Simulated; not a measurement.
# C₃H₁₃N₃OTi: a spread of methods and bases

How do the results and run time of C₃H₁₃N₃OTi respond when the settings are drawn wide?

Method: the settings change from run to run; program: unnamed code, Gaussian basis.

**1. The molecule**

An earlier PBE0-D4 in a triple-zeta def2 set relaxation fixed the geometry.

SMILES `C[NH][Ti]([OH])([NH]C)[NH]C`, 21 atoms, charge 0, spin multiplicity 1.

Atoms are counted from 1 here; the program's logs count them from 0.

Bond lengths: C1–N2 1.444 Å, C1–H9 1.093 Å, C1–H10 1.097 Å, C1–H11 1.098 Å, N2–Ti3 1.888 Å, N2–H12 1.011 Å, Ti3–O4 1.817 Å, Ti3–N5 1.892 Å, Ti3–N7 1.891 Å, O4–H13 0.955 Å, N5–C6 1.443 Å, N5–H14 1.014 Å, C6–H15 1.092 Å, C6–H16 1.098 Å, C6–H17 1.098 Å, N7–C8 1.444 Å, N7–H18 1.010 Å, C8–H19 1.098 Å and more. Angles: N2–C1–H9 109.9°, N2–C1–H10 112.6°, N2–C1–H11 112.1°, H9–C1–H10 107.0°, H9–C1–H11 107.1°, H10–C1–H11 107.8°, C1–N2–Ti3 125.8°, C1–N2–H12 112.4°, Ti3–N2–H12 121.2°, N2–Ti3–O4 111.3°, N2–Ti3–N5 109.5°, N2–Ti3–N7 105.3°, O4–Ti3–N5 110.7°, O4–Ti3–N7 113.8°, N5–Ti3–N7 105.9°, Ti3–O4–H13 138.9°, Ti3–N5–C6 131.2°, Ti3–N5–H14 116.8° and more.

**2. wPBEh/cc-pVTZ**

Set apart from the defaults: charge +1, multiplicity 2.

File in.yaml:

```yaml
crystal:
  periodic: [false, false, false]
  atoms:
    - {symbol: C, position_ang: [-2.655847, -1.730371, -0.250819]}
    - {symbol: N, position_ang: [-1.267808, -1.537263, 0.097967]}
    - {symbol: Ti, position_ang: [-0.427708, 0.125316, 0.404847]}
    - {symbol: O, position_ang: [-1.561942, 1.301386, 1.200365]}
    - {symbol: N, position_ang: [1.117517, -0.134927, 1.464592]}
    - {symbol: C, position_ang: [2.475902, -0.459737, 1.101492]}
    - {symbol: N, position_ang: [0.194714, 0.690048, -1.288582]}
    - {symbol: C, position_ang: [0.898342, 1.925651, -1.537551]}
    - {symbol: H, position_ang: [-3.140802, -0.762148, -0.400995]}
    - {symbol: H, position_ang: [-3.218463, -2.253206, 0.532890]}
    - {symbol: H, position_ang: [-2.772530, -2.298120, -1.183316]}
    - {symbol: H, position_ang: [-0.797759, -2.408047, 0.305057]}
    - {symbol: H, position_ang: [-1.869336, 2.197559, 1.081269]}
    - {symbol: H, position_ang: [1.022920, 0.031706, 2.459952]}
    - {symbol: H, position_ang: [2.551415, -0.555802, 0.016508]}
    - {symbol: H, position_ang: [2.808010, -1.410854, 1.538480]}
    - {symbol: H, position_ang: [3.189765, 0.313386, 1.414502]}
    - {symbol: H, position_ang: [0.033273, 0.154432, -2.129340]}
    - {symbol: H, position_ang: [1.876335, 1.761257, -2.008321]}
    - {symbol: H, position_ang: [1.087142, 2.445984, -0.593471]}
    - {symbol: H, position_ang: [0.332259, 2.614449, -2.178528]}
basis:
  gaussian: {orbitals: cc-pVTZ}
total_charge: 1
magnetization: {spin_polarized: true, initial_magnetization: 1}
hamiltonian: {xc: {name: wPBEh}}
```

The run is started by

```bash
$ dft run in.yaml --threads 4 --pin off --events-out ev --progress --plain --max-ram 66560MiB --backend cuda --devices 0, --max-vram 37GiB
```

Standard output:

```text
Functional definition: wPBEh
  name "wPBEh"
  cite "Heyd, Scuseria & Ernzerhof, J. Chem. Phys. 118, 8207 (2003) doi:10.1063/1.1564060"
  cite "Krukau, Vydrov, Izmaylov & Scuseria, J. Chem. Phys. 125, 224106 (2006) doi:10.1063/1.2404663"
  cite "Heyd & Scuseria, J. Chem. Phys. 120, 7274 (2004) doi:10.1063/1.1668634"
  cite "Ernzerhof & Perdew, J. Chem. Phys. 109, 3313 (1998) doi:10.1063/1.476928"
  cite "Perdew, Burke & Ernzerhof, Phys. Rev. Lett. 77, 3865 (1996) doi:10.1103/PhysRevLett.77.3865"
  parent pbe
  parameter a = 0.25
  parameter omega = 0.11/bohr
  exchange = wpbe_x - a*pbe_x_sr(omega) + a*exact_x_sr(omega)
  correlation = pbe_c
2589 factors; their error is unknown
176 factors; integrals over basis functions are off by at most 3.3e-7 eV
mean field evaluation 1: about -32907.8067 eV, gradient 9.2e1 eV
mean field evaluation 2: about -32617.2925 eV, gradient 3.3e2 eV
mean field evaluation 4: about -32931.3125 eV, gradient 4.9e1 eV
mean field evaluation 8: about -32939.7683 eV, gradient 2.5e0 eV
mean field evaluation 16: about -32939.8095 eV, gradient 1.3e-1 eV
mean field evaluation 32: about -32939.9327 eV, gradient 1.1e-4 eV
mean field evaluation 64: about -32939.7196 eV, gradient 1.0e0 eV
mean field -32939.93272486 eV, -1210.5202001503 hartree, gradient 1.9e-5 eV, S^2 0.802384; 6 other end points of the search recorded, 0 dependent functions left out
reference -32939.93279602 eV, -1210.5202027653 hartree; 41, 40 occupied and 419, 420 virtual orbitals, 2589 factors
Total energy: -32939.93279602 eV, -1210.5202027653 hartree
```

Run time: 12 s. Hardware: 1 × H100 (card shared with other runs) with 4 threads of AMD EPYC 7R13, shared host; peak host memory 1.1 GiB.

⟨S²⟩ 0.802.

**3. B97/def2-mTZVP**

Options: charge +1, multiplicity 2, atoms shaken by 0.03 Å.

File in.yaml:

```yaml
crystal:
  periodic: [false, false, false]
  atoms:
    - {symbol: C, position_ang: [-2.659227, -1.724243, -0.285197]}
    - {symbol: N, position_ang: [-1.307204, -1.561094, 0.090150]}
    - {symbol: Ti, position_ang: [-0.442672, 0.145672, 0.390303]}
    - {symbol: O, position_ang: [-1.534722, 1.246024, 1.228417]}
    - {symbol: N, position_ang: [1.158955, -0.141654, 1.506007]}
    - {symbol: C, position_ang: [2.403073, -0.423491, 1.170156]}
    - {symbol: N, position_ang: [0.184754, 0.681258, -1.289855]}
    - {symbol: C, position_ang: [0.930295, 1.904861, -1.548344]}
    - {symbol: H, position_ang: [-3.109608, -0.751958, -0.399824]}
    - {symbol: H, position_ang: [-3.232380, -2.270552, 0.543591]}
    - {symbol: H, position_ang: [-2.799252, -2.325069, -1.171230]}
    - {symbol: H, position_ang: [-0.793859, -2.365995, 0.329761]}
    - {symbol: H, position_ang: [-1.874783, 2.154273, 1.064369]}
    - {symbol: H, position_ang: [1.012145, 0.062571, 2.470716]}
    - {symbol: H, position_ang: [2.519646, -0.562490, -0.006258]}
    - {symbol: H, position_ang: [2.777080, -1.363111, 1.553142]}
    - {symbol: H, position_ang: [3.174644, 0.317320, 1.443575]}
    - {symbol: H, position_ang: [0.085055, 0.201062, -2.136723]}
    - {symbol: H, position_ang: [1.856128, 1.728967, -1.968457]}
    - {symbol: H, position_ang: [1.049249, 2.401076, -0.574925]}
    - {symbol: H, position_ang: [0.360966, 2.599574, -2.198025]}
basis:
  gaussian: {orbitals: def2-mTZVP}
total_charge: 1
magnetization: {spin_polarized: true, initial_magnetization: 1}
hamiltonian: {xc: {name: B97}}
output: {forces: true}
```

The run is started by

```bash
$ dft run in.yaml --threads 4 --pin off --events-out ev --progress --plain --max-ram 66560MiB --backend cpu
```

Standard output, shortened:

```text
Functional definition: B97
  name "B97"
  cite "Becke, J. Chem. Phys. 107, 8554 (1997) doi:10.1063/1.475007"
[...]
      + integral(e_c_pw_opposite_spin*poly(b97_u_opposite, cos0, cos1, cos2))
2015 factors; integrals over basis functions are off by at most 1.1e-3 eV
[...]
mean field -32947.55144342 eV, -1210.8001828932 hartree, gradient 1.3e-5 eV, S^2 0.786562; 6 other end points of the search recorded, 0 dependent functions left out
[...]
reference -32947.55148138 eV, -1210.8001842882 hartree; 41, 40 occupied and 169, 170 virtual orbitals, 2015 factors
Total energy: -32947.55148138 eV, -1210.8001842882 hartree
Atom 0 at    -2.659227    -1.724243    -0.285197 Å, force    -1.282613    -0.894049     1.763129 eV/Å
Atom 1 at    -1.307204    -1.561094     0.090150 Å, force     0.274987     1.783946     0.224425 eV/Å
[...]
Atom 11 at    -0.793859    -2.365995     0.329761 Å, force     0.697135    -1.724414    -0.105183 eV/Å
Atom 12 at    -1.874783     2.154273     1.064369 Å, force     0.247695    -0.730126     0.221120 eV/Å
Atom 13 at     1.012145     0.062571     2.470716 Å, force    -0.012811     0.179901     1.267361 eV/Å
Atom 14 at     2.519646    -0.562490    -0.006258 Å, force    -0.242794     0.371381     2.222097 eV/Å
Atom 15 at     2.777080    -1.363111     1.553142 Å, force     0.244314    -0.662910     0.676949 eV/Å
Atom 16 at     3.174644     0.317320     1.443575 Å, force    -0.122420     0.133603     0.259743 eV/Å
Atom 17 at     0.085055     0.201062    -2.136723 Å, force    -0.334470    -1.395051    -1.491764 eV/Å
Atom 18 at     1.856128     1.728967    -1.968457 Å, force     2.180530    -0.513057    -0.925169 eV/Å
Atom 19 at     1.049249     2.401076    -0.574925 Å, force     0.324169     0.297301    -0.277936 eV/Å
Atom 20 at     0.360966     2.599574    -2.198025 Å, force     0.230695    -0.243665     0.156847 eV/Å
Dipole moment:     0.298166    -0.183527     0.022619 e Å
```

It took 44 s on 4 threads of AMD EPYC 7R13, shared host; peak memory 1.3 GiB.

Largest force 6.571 eV/Å, ⟨S²⟩ 0.787.

**4. revPBE/aug-pcseg-2**

This run has D3(BJ) with three-body dispersion.

File in.yaml:

```yaml
crystal:
  periodic: [false, false, false]
  atoms:
    - {symbol: C, position_ang: [-2.655847, -1.730371, -0.250819]}
    - {symbol: N, position_ang: [-1.267808, -1.537263, 0.097967]}
    - {symbol: Ti, position_ang: [-0.427708, 0.125316, 0.404847]}
    - {symbol: O, position_ang: [-1.561942, 1.301386, 1.200365]}
    - {symbol: N, position_ang: [1.117517, -0.134927, 1.464592]}
    - {symbol: C, position_ang: [2.475902, -0.459737, 1.101492]}
    - {symbol: N, position_ang: [0.194714, 0.690048, -1.288582]}
    - {symbol: C, position_ang: [0.898342, 1.925651, -1.537551]}
    - {symbol: H, position_ang: [-3.140802, -0.762148, -0.400995]}
    - {symbol: H, position_ang: [-3.218463, -2.253206, 0.532890]}
    - {symbol: H, position_ang: [-2.772530, -2.298120, -1.183316]}
    - {symbol: H, position_ang: [-0.797759, -2.408047, 0.305057]}
    - {symbol: H, position_ang: [-1.869336, 2.197559, 1.081269]}
    - {symbol: H, position_ang: [1.022920, 0.031706, 2.459952]}
    - {symbol: H, position_ang: [2.551415, -0.555802, 0.016508]}
    - {symbol: H, position_ang: [2.808010, -1.410854, 1.538480]}
    - {symbol: H, position_ang: [3.189765, 0.313386, 1.414502]}
    - {symbol: H, position_ang: [0.033273, 0.154432, -2.129340]}
    - {symbol: H, position_ang: [1.876335, 1.761257, -2.008321]}
    - {symbol: H, position_ang: [1.087142, 2.445984, -0.593471]}
    - {symbol: H, position_ang: [0.332259, 2.614449, -2.178528]}
basis:
  gaussian: {orbitals: aug-pcseg-2}
hamiltonian: {xc: {name: revPBE}, dispersion: d3bjatm}
```

The run is started by

```bash
$ dft run in.yaml --threads 4 --pin off --events-out ev --progress --plain --max-ram 66560MiB --backend cuda --devices 0, --max-vram 37GiB
```

Standard output:

```text
Functional definition: revPBE
  name "revPBE"
  cite "Zhang & Yang, Phys. Rev. Lett. 80, 890 (1998) doi:10.1103/PhysRevLett.80.890"
  cite "Perdew, Burke & Ernzerhof, Phys. Rev. Lett. 77, 3865 (1996) doi:10.1103/PhysRevLett.77.3865"
  parameter kappa = 1.245
  parameter beta = 0.06672455060314922
  exchange = pbe_x(kappa = kappa, mu = beta*pi^2/3)
  correlation = pbe_c(beta = beta)
2645 factors; their error is unknown
mean field evaluation 1: about -32916.1151 eV, gradient 1.5e2 eV
mean field evaluation 2: about -32445.2951 eV, gradient 5.3e2 eV
mean field evaluation 4: about -32903.2120 eV, gradient 1.9e2 eV
mean field evaluation 8: about -32958.1919 eV, gradient 6.5e-1 eV
mean field -32958.19235393 eV, -1211.1912291417 hartree, gradient 1.7e-5 eV, S^2 0.000000; 0 other end points of the search recorded, 0 dependent functions left out
reference -32958.19248236 eV, -1211.1912338616 hartree; 41, 41 occupied and 661, 661 virtual orbitals, 2645 factors
Total energy: -32959.39110517 eV, -1211.2352824371 hartree
```

It took 5.5 s on 1 × H100 (card shared with other runs) with 4 threads of AMD EPYC 7R13, shared host; peak host memory 1.2 GiB.

**5. SPW92/pcseg-2**

in.yaml: that of step 4 with these lines changed.

```diff
@@ -25,3 +25,4 @@
 basis:
-  gaussian: {orbitals: aug-pcseg-2}
-hamiltonian: {xc: {name: revPBE}, dispersion: d3bjatm}
+  gaussian: {orbitals: pcseg-2}
+hamiltonian: {xc: {name: SPW92}}
+output: {forces: true}
```

Same command.

Standard output, shortened:

```text
Functional definition: SPW92
  name "SPW92"
  cite "Dirac, Proc. Camb. Phil. Soc. 26, 376 (1930) doi:10.1017/S0305004100016108"
  cite "Slater, Phys. Rev. 81, 385 (1951) doi:10.1103/PhysRev.81.385"
  cite "Perdew & Wang, Phys. Rev. B 45, 13244 (1992) doi:10.1103/PhysRevB.45.13244"
[...]
2203 factors; their error is unknown
[...]
mean field -32826.42038866 eV, -1206.3486987363 hartree, gradient 1.6e-5 eV, S^2 0.000000; 0 other end points of the search recorded, 0 dependent functions left out
[...]
reference -32826.42045519 eV, -1206.3487011812 hartree; 41, 41 occupied and 407, 407 virtual orbitals, 2203 factors
Total energy: -32826.42045519 eV, -1206.3487011812 hartree
Atom 0 at    -2.655847    -1.730371    -0.250819 Å, force     0.568221     0.096000     0.151697 eV/Å
Atom 1 at    -1.267808    -1.537263     0.097967 Å, force    -0.413657     0.381828    -0.178518 eV/Å
[...]
Atom 11 at    -0.797759    -2.408047     0.305057 Å, force     0.259047    -0.403217     0.104882 eV/Å
Atom 12 at    -1.869336     2.197559     1.081269 Å, force    -0.217566     0.593153    -0.057890 eV/Å
Atom 13 at     1.022920     0.031706     2.459952 Å, force    -0.088107     0.092429     0.461241 eV/Å
Atom 14 at     2.551415    -0.555802     0.016508 Å, force     0.002996    -0.024543    -0.337165 eV/Å
Atom 15 at     2.808010    -1.410854     1.538480 Å, force     0.098102    -0.257555     0.108371 eV/Å
Atom 16 at     3.189765     0.313386     1.414502 Å, force     0.208045     0.204192     0.086861 eV/Å
Atom 17 at     0.033273     0.154432    -2.129340 Å, force    -0.094520    -0.290312    -0.391499 eV/Å
Atom 18 at     1.876335     1.761257    -2.008321 Å, force     0.271083    -0.041124    -0.129801 eV/Å
Atom 19 at     1.087142     2.445984    -0.593471 Å, force     0.047764     0.140645     0.284313 eV/Å
Atom 20 at     0.332259     2.614449    -2.178528 Å, force    -0.147910     0.192734    -0.171568 eV/Å
Dipole moment:     0.097145     0.036202    -0.160681 e Å
```

Run time: 4.6 s. Hardware: 1 × H100 (card shared with other runs) with 4 threads of AMD EPYC 7R13, shared host.

Largest force 0.735 eV/Å, dipole 0.92 D.

**6. B3LYP/ANO-RCC-VTZP**

This run has multiplicity 3, restricted open-shell orbitals, D3(BJ) dispersion.

in.yaml: that of step 5 with these lines changed.

```diff
@@ -25,4 +25,4 @@
 basis:
-  gaussian: {orbitals: pcseg-2}
-hamiltonian: {xc: {name: SPW92}}
-output: {forces: true}
+  gaussian: {orbitals: ANO-RCC-VTZP}
+magnetization: {spin_polarized: false, initial_magnetization: 2}
+hamiltonian: {xc: {name: B3LYP}, dispersion: d3bj}
```

The command is unchanged.

Standard output, shortened:

```text
Functional definition: B3LYP
  name "B3LYP"
  cite "Stephens, Devlin, Chabalowski & Frisch, J. Phys. Chem. 98, 11623 (1994) doi:10.1021/j100096a001"
  cite "Becke, Phys. Rev. A 38, 3098 (1988) doi:10.1103/PhysRevA.38.3098"
  cite "Lee, Yang & Parr, Phys. Rev. B 37, 785 (1988) doi:10.1103/PhysRevB.37.785"
  cite "Vosko, Wilk & Nusair, Can. J. Phys. 58, 1200 (1980) doi:10.1139/p80-159"
[...]
2904 factors; their error is unknown
[...]
mean field -33085.09081324 eV, -1215.8546615066 hartree, gradient 2.2e-6 eV, S^2 2.000000; 18 other end points of the search recorded, 0 dependent functions left out
reference -33085.09130533 eV, -1215.8546795904 hartree; 42, 40 occupied and 409, 411 virtual orbitals, 2904 factors
Total energy: -33085.96780781 eV, -1215.8868904625 hartree
Relativity: scalar
```

Run time: 33 s. Hardware: 1 × H100 (card shared with other runs) with 4 threads of AMD EPYC 7R13, shared host; peak host memory 1.5 GiB.

**7. B3LYP/6-31G***

Options: atoms shaken by 0.15 Å, D4 dispersion, the search for lower states set to off.

File in.yaml:

```yaml
crystal:
  periodic: [false, false, false]
  atoms:
    - {symbol: C, position_ang: [-2.519316, -1.912303, -0.257551]}
    - {symbol: N, position_ang: [-1.031375, -1.298305, 0.192695]}
    - {symbol: Ti, position_ang: [-0.340759, 0.062480, 0.321712]}
    - {symbol: O, position_ang: [-1.275482, 1.428692, 1.154259]}
    - {symbol: N, position_ang: [1.206605, -0.149782, 1.580801]}
    - {symbol: C, position_ang: [2.441599, -0.309766, 1.049313]}
    - {symbol: N, position_ang: [-0.059138, 0.506320, -1.532476]}
    - {symbol: C, position_ang: [1.007797, 1.862513, -1.624992]}
    - {symbol: H, position_ang: [-3.061392, -0.896300, -0.351703]}
    - {symbol: H, position_ang: [-3.075706, -2.247804, 0.695607]}
    - {symbol: H, position_ang: [-2.813587, -2.172667, -1.221044]}
    - {symbol: H, position_ang: [-1.096929, -2.594604, 0.025312]}
    - {symbol: H, position_ang: [-1.740793, 2.379009, 0.845780]}
    - {symbol: H, position_ang: [0.763166, 0.081157, 2.528747]}
    - {symbol: H, position_ang: [2.592357, -0.383478, 0.019777]}
    - {symbol: H, position_ang: [2.863546, -1.388801, 1.753771]}
    - {symbol: H, position_ang: [2.979244, 0.125875, 1.742967]}
    - {symbol: H, position_ang: [0.099288, 0.158843, -1.923632]}
    - {symbol: H, position_ang: [2.013659, 1.806808, -1.952861]}
    - {symbol: H, position_ang: [1.019796, 2.206128, -0.525750]}
    - {symbol: H, position_ang: [0.469503, 2.580815, -2.048281]}
basis:
  gaussian: {orbitals: "6-31G*"}
hamiltonian: {xc: {name: B3LYP}, dispersion: d4}
scf: {lower_state_search: off}
```

The run is started by

```bash
$ dft run in.yaml --threads 4 --pin off --events-out ev --progress --plain --max-ram 66560MiB --backend cpu
```

Standard output, shortened:

```text
Functional definition: B3LYP
  name "B3LYP"
  cite "Stephens, Devlin, Chabalowski & Frisch, J. Phys. Chem. 98, 11623 (1994) doi:10.1021/j100096a001"
  cite "Becke, Phys. Rev. A 38, 3098 (1988) doi:10.1103/PhysRevA.38.3098"
  cite "Lee, Yang & Parr, Phys. Rev. B 37, 785 (1988) doi:10.1103/PhysRevB.37.785"
  cite "Vosko, Wilk & Nusair, Can. J. Phys. 58, 1200 (1980) doi:10.1139/p80-159"
[...]
1754 factors; integrals over basis functions are off by at most 1.2e-3 eV
[...]
mean field -32930.29053471 eV, -1210.1658561979 hartree, gradient 7.1e-6 eV, S^2 0.000000; 0 other end points of the search recorded, 0 dependent functions left out
reference -32930.29094011 eV, -1210.1658710961 hartree; 41, 41 occupied and 126, 126 virtual orbitals, 1754 factors
Total energy: -32931.16083358 eV, -1210.1978390917 hartree
Checks for a lower state left out: stability, starts, cluster_reference, orbital_swaps, neighbouring_geometries, increment
```

It took 2.6 s on 4 threads of AMD EPYC 7R13, shared host.

**8. r2SCANh/cc-pVDZ**

Set apart from the defaults: a point charge of -1.00 e beside it, D4 dispersion, the search for lower states set to light.

File in.yaml:

```yaml
crystal:
  periodic: [false, false, false]
  atoms:
    - {symbol: C, position_ang: [-2.655847, -1.730371, -0.250819]}
    - {symbol: N, position_ang: [-1.267808, -1.537263, 0.097967]}
    - {symbol: Ti, position_ang: [-0.427708, 0.125316, 0.404847]}
    - {symbol: O, position_ang: [-1.561942, 1.301386, 1.200365]}
    - {symbol: N, position_ang: [1.117517, -0.134927, 1.464592]}
    - {symbol: C, position_ang: [2.475902, -0.459737, 1.101492]}
    - {symbol: N, position_ang: [0.194714, 0.690048, -1.288582]}
    - {symbol: C, position_ang: [0.898342, 1.925651, -1.537551]}
    - {symbol: H, position_ang: [-3.140802, -0.762148, -0.400995]}
    - {symbol: H, position_ang: [-3.218463, -2.253206, 0.532890]}
    - {symbol: H, position_ang: [-2.772530, -2.298120, -1.183316]}
    - {symbol: H, position_ang: [-0.797759, -2.408047, 0.305057]}
    - {symbol: H, position_ang: [-1.869336, 2.197559, 1.081269]}
    - {symbol: H, position_ang: [1.022920, 0.031706, 2.459952]}
    - {symbol: H, position_ang: [2.551415, -0.555802, 0.016508]}
    - {symbol: H, position_ang: [2.808010, -1.410854, 1.538480]}
    - {symbol: H, position_ang: [3.189765, 0.313386, 1.414502]}
    - {symbol: H, position_ang: [0.033273, 0.154432, -2.129340]}
    - {symbol: H, position_ang: [1.876335, 1.761257, -2.008321]}
    - {symbol: H, position_ang: [1.087142, 2.445984, -0.593471]}
    - {symbol: H, position_ang: [0.332259, 2.614449, -2.178528]}
basis:
  gaussian: {orbitals: cc-pVDZ, point_charges: [{charge: -1.00, position_ang: [8.068, 0.996, 0.236]}]}
hamiltonian: {xc: {name: r2SCANh}, dispersion: d4}
scf: {lower_state_search: light}
```

Launched as before.

Standard output, shortened:

```text
Functional definition: r2SCANh
  name "r2SCANh"
  cite "Bursch, Neugebauer, Ehlert & Grimme, J. Chem. Phys. 156, 134105 (2022) doi:10.1063/5.0086040"
  cite "Furness, Kaplan, Ning, Perdew & Sun, J. Phys. Chem. Lett. 11, 8208 (2020) doi:10.1021/acs.jpclett.0c02405"
  cite "Furness, Kaplan, Ning, Perdew & Sun, J. Phys. Chem. Lett. 11, 9248 (2020) doi:10.1021/acs.jpclett.0c03077"
  parent r2scan
[...]
2508 factors; their error is unknown
[...]
mean field -32953.15210034 eV, -1211.0060032386 hartree, gradient 4.3e-5 eV, S^2 0.000000; 0 other end points of the search recorded, 0 dependent functions left out
reference -32953.15212727 eV, -1211.0060042283 hartree; 41, 41 occupied and 165, 165 virtual orbitals, 2508 factors
Total energy: -32953.30524075 eV, -1211.0116310452 hartree
```

Wall time 7.5 s (4 threads of AMD EPYC 7R13, shared host).

(Part 1 of 2 ends here.)
